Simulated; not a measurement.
# PbF4: further runs on the relaxed cell

Aim: for PbF4, compute bands, density of states and charges, get the carriers' masses and compare with the cell as listed.

Computed with an electronic-structure code (DFT PBE+D3(BJ), scalar-relativistic, plane waves, PAW, unless a step's input says otherwise).

1 further run of the same task is left out (set aside as unsound or not needed).

## (1) The structure to begin with

Symmetry: I4/mmm, No. 139, tetragonal system. The conventional cell has a = 4.353 Å, b = 4.353 Å, c = 8.216 Å, α = 90.00°, β = 90.00°, γ = 90.00°. Pb (site symmetry 4/mmm) is surrounded by 6 F at 1.99 to 2.18 Å. F (site symmetry 4mm) is surrounded by 1 Pb at 1.99 Å. F (site symmetry mmm) has 2 Pb at 2.18 Å as nearest neighbours.

Coordinates:

```cif
data_structure
_symmetry_space_group_name_H-M 'I4/mmm'
_symmetry_Int_Tables_number 139
_cell_length_a 4.3534
_cell_length_b 4.3534
_cell_length_c 8.2159
_cell_angle_alpha 90.000
_cell_angle_beta 90.000
_cell_angle_gamma 90.000
_cell_volume 155.71
loop_
_atom_site_label
_atom_site_type_symbol
_atom_site_symmetry_multiplicity
_atom_site_Wyckoff_symbol
_atom_site_fract_x
_atom_site_fract_y
_atom_site_fract_z
_atom_site_occupancy
Pb1 Pb 2 a 0.00000 0.00000 0.00000 1
F1 F 4 e 0.00000 0.00000 0.24230 1
F2 F 4 c 0.00000 0.50000 0.00000 1
```

This cell was relaxed beforehand with the same method: volume 15.57 Å³/atom, gap on the mesh 1.98 eV.

## (2) Bands, states and charges

Contents of input.yaml:

```yaml
crystal:
  lattice:
    - [-2.1766824533, 2.1766824533, 4.1079669745]
    - [2.1766824533, -2.1766824533, 4.1079669745]
    - [2.1766824533, 2.1766824533, -4.1079669745]
  atoms:
    - { symbol: Pb, position: [0.0, 0.0, 0.0] }
    - { symbol: F, position: [0.2423001349, 0.2423001349, 0.0] }
    - { symbol: F, position: [0.7576998651, 0.7576998651, 0.0] }
    - { symbol: F, position: [0.5, 0.0, 0.5] }
    - { symbol: F, position: [0.0, 0.5, 0.5] }
basis:
  ecutwfc: 420
kpoints:
  mp_grid: { grid: [10, 10, 10] }
  band_path:
    path:
      - [[0.0, 0.0, 0.0], [0.0, 0.0, 0.5], [0.25, 0.25, 0.25], [0.0, 0.5, 0.0], [0.0, 0.0, 0.0], [0.5, 0.5, -0.5], [0.32019017, 0.67980983, -0.32019017]]
      - [[-0.32019017, 0.32019017, 0.32019017], [0.0, 0.0, 0.0]]
      - [[0.0, 0.0, 0.5], [-0.14038033, 0.14038033, 0.5]]
      - [[0.5, 0.5, -0.14038033], [0.5, 0.5, -0.5]]
    npoints: 14
hamiltonian:
  xc: pbe
  dispersion: d3bj
scf:
  occupations: { method: gaussian, width: 0.02 }
  n_extra_bands: 12
output:
  forces: true
  stress: true
  eigenvalues: true
  populations: true
  dos: { projected: true, de: 0.02, nscf_kmesh: { grid: [15, 15, 15] } }
  bader: true
  write_density: true
  write_potential: true
  elf: true
  volumetric_format: npy
```

The run is started by

```
dft run input.yaml --threads 1 --pin off --max-ram 2560MiB --backend cpu --events-out ev --progress --plain --runs-dir out
```

Output:

```text
Warning: RAYON_NUM_THREADS=1 ignored (pool sized by the plan → 1); use --threads N
scf.n_extra_bands = 12 over 21 filled bands (N_el = 42.0): the run solves 33 bands
Engine: dft, aarch64-unknown-linux-gnu
Pseudopotentials: kind: paw
Pseudopotential: Pb, paw, valence charge 14, recommended cutoff 420 eV (normal), Pb.paw
Pseudopotential: F, paw, valence charge 7, recommended cutoff 420 eV (normal), F.paw
Functional definition: PBE
  parameter kappa = 0.804
  parameter beta = 0.06672455060314922
  exchange = pbe_x(kappa = kappa, mu = beta*pi^2/3)
  correlation = pbe_c(beta = beta)
Crystal: 5 atoms, lattice volume = 77.853 Å³
Basis set: ecut = 420 eV, 1541 PW (Γ), exchange–correlation on 72×72×72 points (8 copies of the dense FFT grid, shifted against one another)
Bands: 33, of which v1, the nominal top of the filled ones, is band 21 counted from 1 (20 counted from 0)
Symmetry: 16 space group operations
Space group: I4/mmm (ITA 139), of the structure as read, at distance tolerance 4.3e-5 Å
k-points: 102 of 1000
Non-local potential: Pb, projectors of the file, l = 0: 2, l = 1: 2, l = 2: 2, l = 3: 2
Non-local potential: F, projectors of the file, l = 0: 2, l = 1: 2, l = 2: 1
PAW form: soft (Blöchl's): semilocal exchange-correlation on the pseudo side does not see the compensation charge
PAW one-centre angular grid: Pb, 590 points (default); XC on 64 Gauss nodes
PAW one-centre angular grid: F, 110 points (default); XC on 64 Gauss nodes
Initial density: superposition of atomic densities (neutral atoms: chi_scale 0, normalization atom), corrected by the library's trained network
Initial wavefunctions: pseudopotential atomic-orbital guess
Functional: x = pbe(κ = 0.804, μ = 0.2195149727645171), c = pbe(β = 0.06672455060314922)
SCF iter   1: F=—  HF=-15138.413259 eV  |F-HF|=—  |Δ(HF+E_count)|=         —  Δρ=2.90e-3  dr2=1.81e-3  ethr=1.77e-3  ⟨swp⟩=6.9  Hψ=17244  notcnv=0  defer=161
preconditioner: auto → none  [insulator: Δε(μ)=1.994 eV  Ē_g=22.249 eV  σ=0.020 eV  W_gap=1.00  n_scr=14 (ndim 8)  ℏωp=27.3 eV  f_vac=0.184  D(μ)=0.00/eV (n_scr^D=0)  ε∞_Penn≈2.5]
SCF iter   2: F=—  HF=-15138.414471 eV  |F-HF|=—  |Δ(HF+E_count)|=   1.21e-3  Δρ=1.47e-3  dr2=1.07e-3  ethr=4.32e-6  ⟨swp⟩=2.3  Hψ=6493  notcnv=0  defer=775
SCF iter   3: F=—  HF=-15138.414382 eV  |F-HF|=—  |Δ(HF+E_count)|=   8.92e-5  Δρ=1.06e-3  dr2=3.42e-4  ethr=2.55e-6  ⟨swp⟩=2.0  Hψ=4071  notcnv=0  defer=775
SCF iter   4: F=—  HF=-15138.414394 eV  |F-HF|=—  |Δ(HF+E_count)|=   1.22e-5  Δρ=4.64e-4  dr2=6.19e-5  ethr=8.13e-7  ⟨swp⟩=1.1  Hψ=2797  notcnv=0  defer=775
SCF iter   5: F=—  HF=-15138.414418 eV  |F-HF|=—  |Δ(HF+E_count)|=   2.43e-5  Δρ=1.12e-4  dr2=3.80e-6  ethr=1.47e-7  ⟨swp⟩=2.2  Hψ=4239  notcnv=0  defer=775
SCF iter   6: F=—  HF=-15138.414419 eV  |F-HF|=—  |Δ(HF+E_count)|=   1.04e-6  Δρ=1.88e-5  dr2=1.15e-7  ethr=9.05e-9  ⟨swp⟩=2.1  Hψ=3741  notcnv=0  defer=775
SCF iter   7: F=-15138.414420 eV  HF=-15138.414420 eV  |F-HF|=1.55e-9  |Δ(HF+E_count)|=   2.16e-7  Δρ=4.49e-6  dr2=7.02e-9  ethr=2.38e-10  ⟨swp⟩=15.0  Hψ=27343  notcnv=0
SCF 1 converged in 7 iterations: F = -15138.414420 eV  dr2 = 7.02e-9
NSCF: frozen V_eff on 130 k-points
NSCF: frozen V_eff on 288 k-points
SCF converged after 7 iterations
Free energy (F): -15138.414420 eV
Harris-Foulkes:  -15138.414420 eV  (|F-HF|=1.55e-9)
Internal energy: -15138.414420 eV  (E = F + TS)
E sigma→0 (E₀):  -15138.414420 eV
Fermi energy:    1.989476 eV
--- Per-component energies (eV) ---
  E_band       = -295.907109
  E_kinetic    = 1111.877466
  E_local      = -3795.736644  (includes V_loc(G=0)·N_el)
  E_nonlocal   = 649.894670
  E_hartree    = 1444.724284
  E_xc         = -531.976191
  E_vxc        = -531.956806  (∫ρ·V_xc dr)
  E_paw        = -11220.712600  (= ΣΔE_a)
  E_vpaw       = -619.445935  (= ΣTr[D̂ρ^β])
  E_aug_tail   = 0.008110  (compensation charges beyond the density's cutoff)
  E_ewald      = -2795.987003
  E_disp       = -0.506513  (pairwise vdW)
  E_smearing   = -0.000000  (= −TS)
  E_closure    = 0.000000  (closes the sum)
  Σ components = -15138.414420   (vs F -15138.414420, Δ=0.00e0)
--- Forces (eV/Å), atoms counted from 1 ---
  atom   1  Pb    -0.00000000     0.00000000     0.00000000
  atom   2  F      0.00000000     0.00000000     0.00019782
  atom   3  F     -0.00000000    -0.00000000    -0.00019782
  atom   4  F      0.00000000     0.00000000     0.00000000
  atom   5  F      0.00000000     0.00000000     0.00000000
  max |Σ_I F_I| component: 2.17e-19 eV/Å
--- Stress (GPa, compression-positive) ---
        0.019675       0.000000      -0.000000
        0.000000       0.019675       0.000000
        0.000000      -0.000000       0.036097
  P = ⅓ Tr σ = 0.0251 GPa (0.251 kbar)
--- Band table (eV; the first three rows and the last of 102) ---
  k-point 0: bands = ["-19.6722", "-19.4274", "-19.3131", "-18.6981", "-12.9834", "-12.9834", "-12.9793", "-12.3282", "-12.3043", "-2.8391", "-2.7033", "-2.7033", "-1.9192", "-0.0388", "-0.0388", "0.0154", "0.2175", "0.2175", "0.3257", "0.8000", "0.8000", "2.9812", "11.9893", "12.8067", "12.8067", "13.8925", "16.0973", "16.7639", "17.5637", "17.5637", "17.6533", "20.5089", "22.2552"]
  k-point 1: bands = ["-19.6389", "-19.4061", "-19.3047", "-18.7063", "-12.9861", "-12.9848", "-12.9841", "-12.4185", "-12.3639", "-3.8664", "-2.4770", "-1.8687", "-1.6493", "-0.1397", "-0.1043", "0.0038", "0.2860", "0.3115", "0.3637", "0.6779", "0.8020", "3.1963", "11.8829", "12.4814", "13.0056", "13.6646", "16.2465", "16.4745", "17.3636", "17.5785", "18.0936", "20.9877", "22.1651"]
  k-point 2: bands = ["-19.5507", "-19.3485", "-19.2813", "-18.7275", "-12.9970", "-12.9932", "-12.9885", "-12.7051", "-12.4619", "-4.8056", "-1.8741", "-1.7308", "-0.6835", "-0.3482", "-0.2623", "0.1195", "0.2700", "0.4122", "0.4703", "0.5490", "0.8046", "3.7935", "11.5476", "11.6554", "13.0869", "13.5640", "16.1405", "16.2598", "17.0850", "17.8302", "19.1222", "21.1545", "21.9297"]
  k-point 101: bands = ["-19.5627", "-19.4313", "-19.2538", "-18.8778", "-12.9785", "-12.9750", "-12.9750", "-12.3364", "-12.3042", "-3.1744", "-2.8258", "-2.8258", "-1.2256", "-0.3602", "-0.1963", "-0.1963", "0.1263", "0.4004", "0.4004", "0.9105", "0.9105", "3.6582", "10.8935", "13.0939", "13.0939", "13.5442", "15.5831", "18.1643", "18.6209", "18.6209", "18.9682", "19.8287", "21.1191"]
--- Löwdin populations: 5 sites ---
  site symbol       q [e]
     0     Pb     12.0520
     1      F      7.4114
     2      F      7.4114
     3      F      7.4702
     4      F      7.4702
  spilling = 0.004402 (of n_electrons = 42.000000)
--- Bader charges: 5 sites ---
  site symbol  charge [e]  shift [e]
     0     Pb      2.4102     0.0051
     1      F     -0.5459     0.0021
     2      F     -0.5459     0.0021
     3      F     -0.6592     0.0005
     4      F     -0.6592     0.0005
  estimated error of the sums over rays = 4.4e-4 e
```

Run time: 2.3 min. Hardware: 1 thread of Arm Neoverse N1, shared host; peak memory 0.64 GiB.

Site by site:

```csv
atom,Löwdin electrons,Bader charge (e),Bader volume (Å³)
Pb1,12.05,+2.41,13.9
F2,7.41,-0.55,16.4
F3,7.41,-0.55,16.4
F4,7.47,-0.66,15.5
F5,7.47,-0.66,15.5
```

The Löwdin counts miss 0.18 of the 42 electrons, which the atomic orbitals do not span, so they are no charges.

bands.tsv at the labelled points (eV, zero at the valence-band top; the bands nearest the gap):

```
point  band 18  band 19  band 20  band 21  band 22
    Γ    -0.78    -0.67    -0.20    -0.20     1.98
    X    -0.34    -0.26    -0.18     0.00     5.13
    P    -0.52    -0.49    -0.08    -0.08     5.13
    N    -0.56    -0.47    -0.32    -0.24     3.85
    Γ    -0.78    -0.67    -0.20    -0.20     1.98
    M    -0.60    -0.60    -0.09    -0.09     2.66
    S    -0.63    -0.50    -0.29    -0.08     3.56
   S0    -0.63    -0.50    -0.29    -0.08     3.56
    Γ    -0.78    -0.67    -0.20    -0.20     1.98
    X    -0.34    -0.26    -0.18     0.00     5.13
    R    -0.57    -0.29    -0.20    -0.02     4.42
    G    -0.57    -0.29    -0.20    -0.02     4.42
    M    -0.60    -0.60    -0.09    -0.09     2.66
```

Highest filled and lowest empty level along the path:

```
distance (1/Å)  highest filled (eV)  lowest empty (eV)
          0.00                -0.20               1.98
          0.29                -0.19               2.41
          0.58                -0.20               3.55
          0.87                -0.04               4.87
          1.08                 0.00               5.13
          1.18                -0.02               5.13
          1.29                -0.05               5.13
          1.40                -0.08               5.13
          1.61                -0.10               4.73
          1.82                -0.17               4.16
          2.02                -0.23               3.88
          2.24                -0.25               3.70
          2.47                -0.26               2.94
          2.71                -0.22               2.25
          2.94                -0.20               1.98
          3.16                -0.17               2.17
          3.38                -0.12               2.48
          3.60                -0.09               2.64
          3.78                -0.09               2.68
          3.93                -0.08               2.83
          4.08                -0.07               3.14
          4.23                -0.08               3.56
          4.42                -0.13               3.83
          4.69                -0.31               3.04
          4.95                -0.22               2.19
          5.15                 0.00               5.13
          5.23                 0.00               5.06
          5.31                -0.01               4.86
          5.39                -0.01               4.58
          5.49                -0.02               4.21
          5.70                -0.05               3.42
          5.91                -0.07               2.89
          6.12                -0.09               2.67
```

States per cell in windows of 1 eV, from dos.tsv and pdos.tsv (zero at the valence-band top):

```csv
from,to,total,Pb 6s,F 2p
-7,-6,0.92,0.38,0.48
-6,-5,0.85,0.33,0.44
-5,-4,0.16,0.06,0.09
-4,-3,1.14,0.02,0.94
-3,-2,2.93,0.03,2.55
-2,-1,6.33,0.02,6.01
-1,0,11.50,0.01,11.32
0,1,0.09,0.00,0.09
1,2,0.00,0.00,0.00
2,3,0.45,0.19,0.23
3,4,1.02,0.46,0.48
4,5,0.50,0.24,0.23
5,6,0.03,0.01,0.01
6,7,0.00,0.00,0.00
```

A further 18 or so states lie below the table's range.

Axes a, b and c in the maps are those of this run's conventional cell (a, b, c = 4.353, 4.353, 8.216 Å).

Density in a lattice plane of the grid's cell (edges 4.35 and 8.22 Å, at 0.000 of the third edge), which holds Pb and F.

Ten even steps from '0' (0.01 e/Å³) to '9' (14.05 e/Å³):
```
420002420002
100000000000
000000000000
420000000002
940000000004
210000000001
000000000000
000000000000
000002420000
000005950000
000002420000
000000000000
000000000000
210000000001
940000000004
420000000002
000000000000
100000000000
420002420002
741004940014
```
Columns run along the first of these edges and rows up along the second, over one cell in 12 and 20 even steps from the bottom left corner. Atoms in the plane (fractional): Pb at (0.00, 0.00), F at (0.00, 0.24), F at (0.00, 0.76), F at (0.50, 0.50), F at (0.50, 0.00).

ELF in the same plane.

Values, 12 rows by 6 columns:
```
0.20 0.26 0.34 0.81 0.34 0.26
0.69 0.42 0.02 0.10 0.02 0.42
0.49 0.80 0.06 0.00 0.06 0.80
0.70 0.40 0.01 0.10 0.01 0.40
0.04 0.01 0.53 0.81 0.53 0.01
0.00 0.08 0.79 0.41 0.79 0.08
0.04 0.01 0.53 0.81 0.53 0.01
0.70 0.40 0.01 0.10 0.01 0.40
0.49 0.80 0.06 0.00 0.06 0.80
0.69 0.42 0.02 0.10 0.02 0.42
0.20 0.26 0.34 0.81 0.34 0.26
0.00 0.28 0.59 0.41 0.59 0.28
```
Columns run along the first of these edges and rows up along the second, over one cell in 6 and 12 even steps from the bottom left corner. Atoms in the plane (fractional): Pb at (0.00, 0.00), F at (0.00, 0.24), F at (0.00, 0.76), F at (0.50, 0.50), F at (0.50, 0.00).

Both are smooth fields of the valence electrons: close to the nuclei they are not physical.

The highest ELF values outside the cores: 0.85 beside F, off the lines to its neighbours, 0.6 Å from F; 0.83 in the shell around F, 0.6 Å from F.

## (3) Band edges anywhere in the zone

Contents of input.yaml:

```yaml
crystal:
  lattice:
    - [-2.1766824533, 2.1766824533, 4.1079669745]
    - [2.1766824533, -2.1766824533, 4.1079669745]
    - [2.1766824533, 2.1766824533, -4.1079669745]
  atoms:
    - { symbol: Pb, position: [0.0, 0.0, 0.0] }
    - { symbol: F, position: [0.2423001349, 0.2423001349, 0.0] }
    - { symbol: F, position: [0.7576998651, 0.7576998651, 0.0] }
    - { symbol: F, position: [0.5, 0.0, 0.5] }
    - { symbol: F, position: [0.0, 0.5, 0.5] }
basis:
  ecutwfc: 420
kpoints:
  mp_grid: { grid: [10, 10, 10] }
  band_path: { path: [VBM, CBM], npoints: 2 }
hamiltonian:
  xc: pbe
  dispersion: d3bj
scf:
  occupations: { method: gaussian, width: 0.02 }
output:
  forces: false
  stress: false
  eigenvalues: true
checkpoint:
  read: start.run
  write: ck
  compress: false
  write_wavefunctions: false
  write_every: 100000
```

The run is started by

```
dft run input.yaml --threads 1 --pin off --max-ram 2560MiB --backend cpu --events-out ev --progress --plain --runs-dir out
```

Output, cut to the lines that bear on the results:

```text
[...]
SCF converged after 2 iterations
Free energy (F): -15138.414737 eV
[...]
E sigma→0 (E₀):  -15138.414737 eV
Fermi energy:    1.989464 eV
[...]
--- Band table (eV; the first three rows and the last of 102) ---
  k-point 0: bands = ["-19.6722", "-19.4274", "-19.3132", "-18.6981", "-12.9834", "-12.9834", "-12.9793", "-12.3282", "-12.3044", "-2.8392", "-2.7033", "-2.7033", "-1.9192", "-0.0388", "-0.0388", "0.0154", "0.2175", "0.2175", "0.3257", "0.8000", "0.8000", "2.9813", "11.9894", "12.8068", [...]
[...]
```

Run time: 23 s. Hardware: 1 thread of Arm Neoverse N1, shared host; peak memory 0.41 GiB.

start.run is the saved state of the run that this one goes on from.

[end of part 1 of 2]
